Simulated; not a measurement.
# NaMg14AlO16: a single-point run

Wanted: field gradients for NaMg14AlO16.

Program: an electronic-structure code. Level of theory: DFT, PBE, plane-wave PAW, default files, scalar-relativistic. These are calculated values, not measurements.

**1. The system as given**

The structure is orthorhombic, space group Pmmm (No. 47). The conventional cell has a = 4.273 Å, b = 8.496 Å, c = 8.524 Å, α = 90.00°, β = 90.00°, γ = 90.00°. Na (site symmetry mmm) is surrounded by 6 O at 2.14 to 2.38 Å. Mg (site symmetry mmm) has 6 O at 2.07 to 2.25 Å as nearest neighbours. Around Mg (site symmetry mmm) lie 6 O at 2.02 to 2.18 Å. Mg (site symmetry m2m) has 6 O at 2.08 to 2.17 Å as nearest neighbours. Mg (site symmetry m2m) has 6 O at 2.10 to 2.15 Å as nearest neighbours. Mg (site symmetry mm2) has 6 O at 2.11 to 2.14 Å as nearest neighbours. Mg (site symmetry mm2) is surrounded by 6 O at 2.11 to 2.15 Å. Mg (site symmetry m) has 6 O at 2.09 to 2.16 Å as nearest neighbours. Only part of the 18 independent sites is listed.

Coordinates:

```
CELL_PARAMETERS angstrom
4.27307 0.00000 0.00000
0.00000 8.49639 0.00000
0.00000 0.00000 8.52406
ATOMIC_POSITIONS crystal
Na 0.00000 0.50000 0.00000
Mg 0.00000 0.00000 0.50000
Mg 0.00000 0.50000 0.50000
Mg 0.50000 0.74459 0.00000
Mg 0.50000 0.25541 0.00000
Mg 0.50000 0.74739 0.50000
Mg 0.50000 0.25261 0.50000
Mg 0.50000 0.00000 0.74991
Mg 0.50000 0.50000 0.75270
Mg 0.50000 0.00000 0.25009
Mg 0.50000 0.50000 0.24730
Mg 0.00000 0.74568 0.75005
Mg 0.00000 0.25432 0.75005
Mg 0.00000 0.74568 0.24995
Mg 0.00000 0.25432 0.24995
Al 0.00000 0.00000 0.00000
O 0.00000 0.00000 0.76415
O 0.00000 0.50000 0.73735
O 0.00000 0.00000 0.23585
O 0.00000 0.50000 0.26266
O 0.50000 0.75142 0.75057
O 0.50000 0.24858 0.75057
O 0.50000 0.75142 0.24943
O 0.50000 0.24858 0.24943
O 0.50000 0.00000 0.00000
O 0.50000 0.50000 0.00000
O 0.50000 0.00000 0.50000
O 0.50000 0.50000 0.50000
O 0.00000 0.78054 0.00000
O 0.00000 0.21946 0.00000
O 0.00000 0.75623 0.50000
O 0.00000 0.24377 0.50000
```

**2. The run**

File input.yaml:

```yaml
crystal:
  lattice:
    - [4.273074, 0.0, 0.0]
    - [0.0, 8.496394, 0.0]
    - [0.0, 0.0, 8.52406]
  atoms:
    - { symbol: Na, position: [0.0, 0.5, 0.0] }
    - { symbol: Mg, position: [0.0, 0.0, 0.5] }
    - { symbol: Mg, position: [0.0, 0.5, 0.5] }
    - { symbol: Mg, position: [0.5, 0.744587, 0.0] }
    - { symbol: Mg, position: [0.5, 0.255413, 0.0] }
    - { symbol: Mg, position: [0.5, 0.747392, 0.5] }
    - { symbol: Mg, position: [0.5, 0.252608, 0.5] }
    - { symbol: Mg, position: [0.5, 0.0, 0.749913] }
    - { symbol: Mg, position: [0.5, 0.5, 0.752696] }
    - { symbol: Mg, position: [0.5, 0.0, 0.250087] }
    - { symbol: Mg, position: [0.5, 0.5, 0.247304] }
    - { symbol: Mg, position: [0.0, 0.745684, 0.750046] }
    - { symbol: Mg, position: [0.0, 0.254316, 0.750046] }
    - { symbol: Mg, position: [0.0, 0.745684, 0.249954] }
    - { symbol: Mg, position: [0.0, 0.254316, 0.249954] }
    - { symbol: Al, position: [0.0, 0.0, 0.0] }
    - { symbol: O, position: [0.0, 0.0, 0.76415] }
    - { symbol: O, position: [0.0, 0.5, 0.737345] }
    - { symbol: O, position: [0.0, 0.0, 0.23585] }
    - { symbol: O, position: [0.0, 0.5, 0.262655] }
    - { symbol: O, position: [0.5, 0.751421, 0.750568] }
    - { symbol: O, position: [0.5, 0.248579, 0.750568] }
    - { symbol: O, position: [0.5, 0.751421, 0.249432] }
    - { symbol: O, position: [0.5, 0.248579, 0.249432] }
    - { symbol: O, position: [0.5, 0.0, 0.0] }
    - { symbol: O, position: [0.5, 0.5, 0.0] }
    - { symbol: O, position: [0.5, 0.0, 0.5] }
    - { symbol: O, position: [0.5, 0.5, 0.5] }
    - { symbol: O, position: [0.0, 0.780543, 0.0] }
    - { symbol: O, position: [0.0, 0.219457, 0.0] }
    - { symbol: O, position: [0.0, 0.75623, 0.5] }
    - { symbol: O, position: [0.0, 0.24377, 0.5] }
kpoints:
  mp_grid: { grid: [5, 3, 3] }
scf:
  occupationss: { method: fermi_dirac, width: 0.02 }
  max_iter: 100
hamiltonian:
  xc: pbe
  pseudopotentials: { kind: paw }
output:
  forces: true
  stress: true
  populations: true
  efg:
    quadrupole_moments_barn: { Na: 0.104, Mg: 0.1994, Al: 0.1466, O: -0.02558 }
    contact_densities: true
```

Launch:

```
$ dft run input.yaml --threads 1 --pin off --max-ram 2560MiB --backend cpu --events-out ev --progress --plain --runs-dir out
```

Log:

```text
Error: YAML parse error: error: line 42 column 3: unknown field `occupationss`, expected one of max_iter, algorithm, n_extra_bands, self_checks, convergence, lower_state_search, omitted_lower_state_checks, lower_solution_reach, mixing, occupations, eigensolver, initial_density, exx
  --> <input>:42:3
   |
40 |   mp_grid: { grid: [5, 3, 3] }
41 | scf:
42 |   occupationss: { method: fermi_dirac, width: 0.02 }
   |   ^ unknown field `occupationss`, expected one of max_iter, algorithm, n_extra_bands, self_checks, convergence, lower_state_search, omitted_lower_state_checks, lower_solution_reach, mixing, occupations, eigensolver, initial_density, exx
43 |   max_iter: 100
44 | hamiltonian:
   |
```

Wall time 0.01 s (1 thread of Arm Neoverse V1, shared host); peak memory 0.05 GiB.

**3. Diagnosis**

The program refused the input before any cycle. It says: «line 42 column 3: unknown field `occupationss`, expected one of max_iter, algorithm, n_extra_bands, self_checks, convergence, ...»

The parser met a name that isn't among its keywords: a slip in spelling.

What to do: write the keyword in its listed form.

**4. What came out**

| quantity | value |
| --- | --- |
| ending | refused |
| cause | a misspelt key |

**Reading.** Nothing from this run should be quoted.
